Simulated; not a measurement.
Cr3As:

```xyz
4
Lattice="0.0000 2.8873 2.8873 2.8873 0.0000 2.8873 2.8873 2.8873 0.0000" Properties=species:S:1:pos:R:3 pbc="T T T"
As    0.0000    0.0000    0.0000
Cr    2.8873    2.8873    2.8873
Cr    4.3309    4.3309    4.3309
Cr    1.4436    1.4436    1.4436
```

The cell comes from a database or a generator and needn't be the stable form of this composition.

Below is the output of the program for this cell. Logs are shortened: lines on timing, memory, paths and dates and some standing lists are left out, and cuts for length are marked.

```text
Warning: RAYON_NUM_THREADS=2 ignored (pool sized by the plan → 2); use --threads N
Engine: dft, x86_64-unknown-linux-gnu
Pseudopotentials: kind: paw
Pseudopotential: As, paw, valence charge 15, recommended cutoff 420 eV (normal), As.paw
Pseudopotential: Cr, paw, valence charge 14, recommended cutoff 420 eV (normal), Cr.paw
Functional definition: PBEsol
  exchange = pbesol_x
  correlation = pbesol_c
Crystal: 4 atoms, lattice volume = 48.139 Å³
Basis set: ecut = 420 eV, 941 PW (Γ), exchange–correlation on 60×60×60 points (8 copies of the dense FFT grid, shifted against one another)
Bands: 39, of which v1, the nominal top of the filled ones, is band 29 counted from 1 (28 counted from 0)
Symmetry: 24 space group operations
Space group: F-43m (ITA 216), of the structure as read, at distance tolerance 3.6e-5 Å
Magnetic group: BNS 216.74 (UNI 1576), of the structure as read, at distance tolerance 3.6e-5 Å
k-points: 29 of 512 (time reversal used)
Non-local potential: As, projectors of the file, l = 0: 2, l = 1: 2, l = 2: 3, l = 3: 1
Non-local potential: Cr, projectors of the file, l = 0: 3, l = 1: 2, l = 2: 3, l = 3: 1
PAW form: soft (Blöchl's): semilocal exchange-correlation on the pseudo side does not see the compensation charge
PAW frozen core: As, regenerated for the run's functional, and the local potential with it (the file was generated under x = pbe(κ = 0.804, μ = 0.2195149727645171), c = pbe(β = 0.06672455060314922))
PAW frozen core: Cr, regenerated for the run's functional, and the local potential with it (the file was generated under x = pbe(κ = 0.804, μ = 0.2195149727645171), c = pbe(β = 0.06672455060314922))
PAW one-centre angular grid: As, 590 points (default); XC on 64 Gauss nodes
PAW one-centre angular grid: Cr, 590 points (default); XC on 64 Gauss nodes
Initial density: superposition of atomic densities (chi_scale 0.1, normalization cell, long waves kept (reshape's long-wave potential 0.00 eV rms))
Starting moments: Σ|m| = 7.5 μB on 3 of 4 sites
Initial wavefunctions: pseudopotential atomic-orbital guess
[... 30 lines left out ...]
E sigma→0 (E₀):  -14860.266446 eV
Entropy (-TS):   -0.042512 eV (-10.628 meV/atom)
Fermi energy:    19.488593 eV
--- Per-component energies (eV) ---
  E_band       = -533.240942
  E_kinetic    = 1144.054823
  E_local      = -4680.019880  (includes V_loc(G=0)·N_el)
  E_nonlocal   = -419.311140
  E_hartree    = 2268.803388
  E_xc         = -497.765381
  E_vxc        = -616.468175  (∫ρ·V_xc dr)
  E_paw        = -5302.902777  (= ΣΔE_a)
  E_vpaw       = -499.106588  (= ΣTr[D̂ρ^β])
  E_aug_tail   = 0.001081  (compensation charges beyond the density's cutoff)
  E_ewald      = -7374.551731
  E_core_change = 1.446427  (= ΣΔE_core)
  E_smearing   = -0.042512  (= −TS)
  E_closure    = 0.000000  (closes the sum)
  Σ components = -14860.287702   (vs F -14860.287702, Δ=0.00e0)
--- Forces (eV/Å), atoms counted from 1 ---
  atom   1  As    -0.00000000     0.00000000     0.00000000
  atom   2  Cr     0.00000000    -0.00000000    -0.00000000
  atom   3  Cr    -0.00000000     0.00000000     0.00000000
  atom   4  Cr     0.00000000     0.00000000     0.00000000
  max |Σ_I F_I| component: 1.73e-18 eV/Å
--- Stress (GPa, compression-positive) ---
       -3.894545      -0.000000       0.000000
        0.000000      -3.894545      -0.000000
        0.000000      -0.000000      -3.894545
  P = ⅓ Tr σ = -3.8945 GPa (-38.945 kbar)
--- Band table (eV; the first three rows and the last of 58) ---
  k-point 0 ↑: bands = ["-52.5920", "-51.1081", "-51.0712", "-24.1089", "-24.1089", "-24.1089", "-22.7013", "-22.7013", "-22.7013", "-22.5394", "-22.5394", "-22.5394", "-16.9745", "-16.9745", "-16.9745", "-16.9671", "-16.9671", "5.6981", "14.7182", "14.7182", "14.7182", "15.8232", "15.8232", "17.4395", "17.4395", "17.4395", "19.7176", "20.3362", "20.3362", "20.8248", "20.8248", "20.8248", "21.5067", "21.5067", "23.1741", "23.1741", "23.1741", "26.1236", "26.1236"]
  k-point 1 ↑: bands = ["-52.5912", "-51.1073", "-51.0729", "-24.1112", "-24.1112", "-24.1097", "-22.6943", "-22.6943", "-22.6883", "-22.5532", "-22.5442", "-22.5442", "-16.9755", "-16.9748", "-16.9748", "-16.9669", "-16.9669", "5.8498", "14.2876", "14.5884", "14.5884", "16.1451", "16.1451", "17.3361", "17.4149", "17.4149", "20.2823", "20.2823", "20.3215", "20.3959", "20.5772", "20.5772", "21.4677", "21.4677", "23.2976", "23.2976", "23.5883", "25.0742", "26.0430"]
  k-point 2 ↑: bands = ["-52.5890", "-51.1047", "-51.0778", "-24.1167", "-24.1167", "-24.1109", "-22.6755", "-22.6755", "-22.6585", "-22.5855", "-22.5578", "-22.5578", "-16.9779", "-16.9753", "-16.9753", "-16.9664", "-16.9664", "6.2508", "13.4016", "14.4219", "14.4219", "16.8048", "16.8048", "17.1248", "17.3994", "17.3994", "19.8881", "20.0010", "20.0010", "20.2503", "20.2503", "21.2112", "21.2112", "21.4874", "22.6250", "23.5292", "23.5292", "25.3286", "25.7946"]
  k-point 28 ↓: bands = ["-52.0809", "-52.0809", "-51.1328", "-23.7747", "-23.6895", "-23.6507", "-23.6507", "-23.5213", "-23.5195", "-22.6114", "-22.6114", "-22.5736", "-16.9723", "-16.9723", "-16.9701", "-16.9530", "-16.9523", "7.1677", "13.3128", "13.3128", "14.5536", "16.0810", "17.2470", "17.2470", "17.7850", "18.1616", "18.1616", "18.5358", "19.1263", "20.4116", "20.4327", "20.4327", "20.5717", "21.0173", "21.0173", "21.5729", "24.9377", "26.4396", "27.6208"]
```

Q: What input gives this log?

A: Single point with PBEsol, collinear spin, ferrimagnetic start. The files as run (others can give the same):

input.yaml
```yaml
crystal:
  lattice:
    - [0.0, 2.88728, 2.88728]
    - [2.88728, 0.0, 2.88728]
    - [2.88728, 2.88728, 0.0]
  atoms:
    - { symbol: As, position: [0.0, 0.0, 0.0] }
    - { symbol: Cr, position: [0.5, 0.5, 0.5], spin: 3.0 }
    - { symbol: Cr, position: [0.75, 0.75, 0.75], spin: -1.5 }
    - { symbol: Cr, position: [0.25, 0.25, 0.25], spin: 3.0 }
hamiltonian:
  xc: pbesol
  pseudopotentials: { kind: paw }
magnetization:
  spin_polarized: true
kpoints:
  mp_grid: { grid: [8, 8, 8] }
scf:
  occupations: { method: fermi_dirac, width: 0.05 }
output:
  forces: true
  stress: true
  eigenvalues: true
  write_density: true
  write_potential: true
  elf: true
  volumetric_format: npy
```

Potentials or basis: built-in PAW.
Run with:
```console
$ dft run input.yaml --threads 2 --pin off --max-ram 5632MiB --backend cpu --events-out ev --progress --plain --runs-dir out
```

Caveat: the PAW data sets come from PBE, with cores solved anew for the run's functional, which leaves a small shift of forces and pressure; the starting moments weren't kept.

Cost: the PBEsol single point behind this (4 atoms in its input) needed 9.7 s on 2 threads of Intel Xeon Platinum 8488C (Sapphire Rapids), with a peak memory of 0.47 GiB. The host was shared with other jobs. The program was a development build.
